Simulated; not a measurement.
# Molecular dynamics of K₃Zr₂Si₆O₁₈, charge -1

The input (input.yaml):

```yaml
accuracy: low
crystal:
  lattice:
    - [7.030066, 0.0, 0.0]
    - [-3.515033, 6.088215, 0.0]
    - [0.0, 0.0, 10.364479]
  atoms:
    - { symbol: K, position: [0.66666674, 0.33333355, 0.66466345] }
    - { symbol: K, position: [0.33333332, 0.66666647, 0.03679319] }
    - { symbol: K, position: [0.33333337, 0.66666656, 0.44100242] }
    - { symbol: Zr, position: [-5.0e-08, 0.0, 0.48871222] }
    - { symbol: Zr, position: [3.0e-08, -1.0e-08, -0.00976422] }
    - { symbol: Si, position: [0.73431097, 0.12352686, 0.24687466] }
    - { symbol: Si, position: [0.61556874, 0.74439534, 0.74757723] }
    - { symbol: Si, position: [0.12882646, 0.38443123, 0.74757716] }
    - { symbol: Si, position: [0.87647325, 0.6107842, 0.24687468] }
    - { symbol: Si, position: [0.38921593, 0.26568905, 0.24687461] }
    - { symbol: Si, position: [0.25560469, 0.87117346, 0.74757719] }
    - { symbol: O, position: [0.23647878, 0.99689434, 0.87039795] }
    - { symbol: O, position: [0.25668499, 0.2548531, 0.37958742] }
    - { symbol: O, position: [0.99816802, 0.74331486, 0.37958747] }
    - { symbol: O, position: [0.00310553, 0.23958427, 0.87039784] }
    - { symbol: O, position: [0.76041551, 0.76352112, 0.87039787] }
    - { symbol: O, position: [0.74514684, 0.00183188, 0.37958746] }
    - { symbol: O, position: [0.76701633, 0.02858157, 0.1134268] }
    - { symbol: O, position: [0.73143108, 0.77253563, 0.60943509] }
    - { symbol: O, position: [0.04110449, 0.26856901, 0.60943501] }
    - { symbol: O, position: [0.97141858, 0.73843477, 0.11342685] }
    - { symbol: O, position: [0.26156528, 0.23298386, 0.11342676] }
    - { symbol: O, position: [0.22746441, 0.95889554, 0.60943509] }
    - { symbol: O, position: [0.08617779, 0.59987954, 0.75199489] }
    - { symbol: O, position: [0.48269402, 0.09018262, 0.2553544] }
    - { symbol: O, position: [0.60748862, 0.51730595, 0.25535444] }
    - { symbol: O, position: [0.40012041, 0.48629839, 0.7519949] }
    - { symbol: O, position: [0.51370172, 0.91382229, 0.75199491] }
    - { symbol: O, position: [0.90981736, 0.39251131, 0.25535445] }
total_charge: -1
basis:
  ecutwfc: 420.0
kpoints:
  mp_grid: { grid: [2, 2, 1] }
hamiltonian:
  xc: pbe
  dispersion: d3bj
scf:
  occupations: { method: fermi_dirac, width: 0.05 }
  lower_state_search: "off"
  max_iter: 50
md:
  timestep: 3
  n_steps: 200
  ensemble: nvt_langevin
  temperature: 1440.0
  initial_velocities: maxwell_boltzmann
  seed: 570114
  friction: 0.05
```

Run as:

```bash
$ dft run input.yaml --threads 2 --pin off --max-ram 5120MiB --backend cpu --events-out ev --progress --plain --runs-dir out
```

It goes on from the last frame of an earlier run, with new velocities.

Output, in part (step lines):

```
md step     0: t =     0.00 fs  T =  1390.3 K  F+E_penalty+E_count = -27045.34912157 eV  E_kin = 5.211763 eV  (10 SCF iters)
[... lines left out ...]
```

The steps, from the saved trajectory:

| time (fs) | T (K) | potential energy less start (eV) |
| --- | --- | --- |
| 0 | 1390 | 0.000 |
| 18 | 1203 | 3.238 |
| 36 | 1372 | 4.620 |
| 54 | 1729 | 5.235 |
| 72 | 1302 | 5.245 |
| 90 | 1510 | 4.460 |
| 108 | 1111 | 3.145 |
| 126 | 1041 | 4.208 |
| 144 | 1333 | 3.770 |
| 162 | 1337 | 4.018 |
| 180 | 1397 | 4.720 |
| 198 | 1974 | 4.753 |
| 216 | 1297 | 5.214 |
| 234 | 1299 | 4.290 |
| 252 | 1247 | 6.013 |
| 270 | 1416 | 4.907 |
| 288 | 2131 | 4.687 |
| 306 | 1459 | 5.178 |
| 324 | 1662 | 4.413 |
| 342 | 1442 | 5.172 |
| 360 | 1643 | 4.401 |
| 378 | 1698 | 3.977 |
| 396 | 1593 | 4.529 |
| 414 | 1252 | 4.782 |
| 432 | 1239 | 6.376 |
| 450 | 1292 | 3.833 |
| 468 | 1374 | 4.461 |
| 486 | 1565 | 4.038 |
| 504 | 1327 | 5.487 |
| 522 | 1214 | 5.730 |
| 540 | 1676 | 4.439 |
| 558 | 2024 | 4.852 |
| 576 | 2083 | 5.343 |
| 594 | 1599 | 5.846 |

All steps were run. A run of 0.6 ps of so small a system gives no equilibrium averages. Limits of this set-up: coarse k mesh, no spin, though dangling bonds at a vacancy may carry it, a small cell, in which the defect meets its images, a typed lattice constant that wasn't relaxed here, low accuracy level, charged cell in a uniform background, uncorrected.

Mean squared displacements from the first frame to the last, about the centre of mass: K 0.25 Å², Zr 0.02 Å², Si 0.02 Å², O 0.12 Å².

Last frame:

```xyz
29
Lattice="7.0301 0.0000 0.0000 -3.5150 6.0882 0.0000 0.0000 0.0000 10.3645" Properties=species:S:1:pos:R:3
K 3.513 2.035 7.268
K 0.203 4.144 -0.111
K 0.192 4.051 3.907
Zr 0.242 0.018 4.983
Zr 0.051 -0.107 -0.240
Si 5.090 0.604 2.524
Si 1.814 4.531 7.671
Si -0.116 2.234 7.670
Si 4.132 3.753 2.392
Si 2.019 1.536 2.346
Si -1.052 5.147 7.521
O -1.785 5.790 8.846
O 0.902 1.127 3.633
O 4.652 4.258 3.858
O -0.779 1.337 8.944
O 2.594 4.727 9.048
O 5.374 0.021 4.053
O 5.792 -0.552 1.694
O 2.463 4.695 6.222
O -0.227 1.567 6.175
O 4.749 4.556 1.107
O 1.252 1.442 0.824
O -1.507 5.659 6.151
O -0.993 3.539 7.835
O 3.237 0.531 2.528
O 2.640 3.055 2.643
O 1.249 3.008 7.895
O 0.485 5.552 7.705
O 5.049 2.114 2.324
```

Run time: 22 min on 2 threads of Arm Neoverse V2 (shared host), peak memory 1.1 GiB.
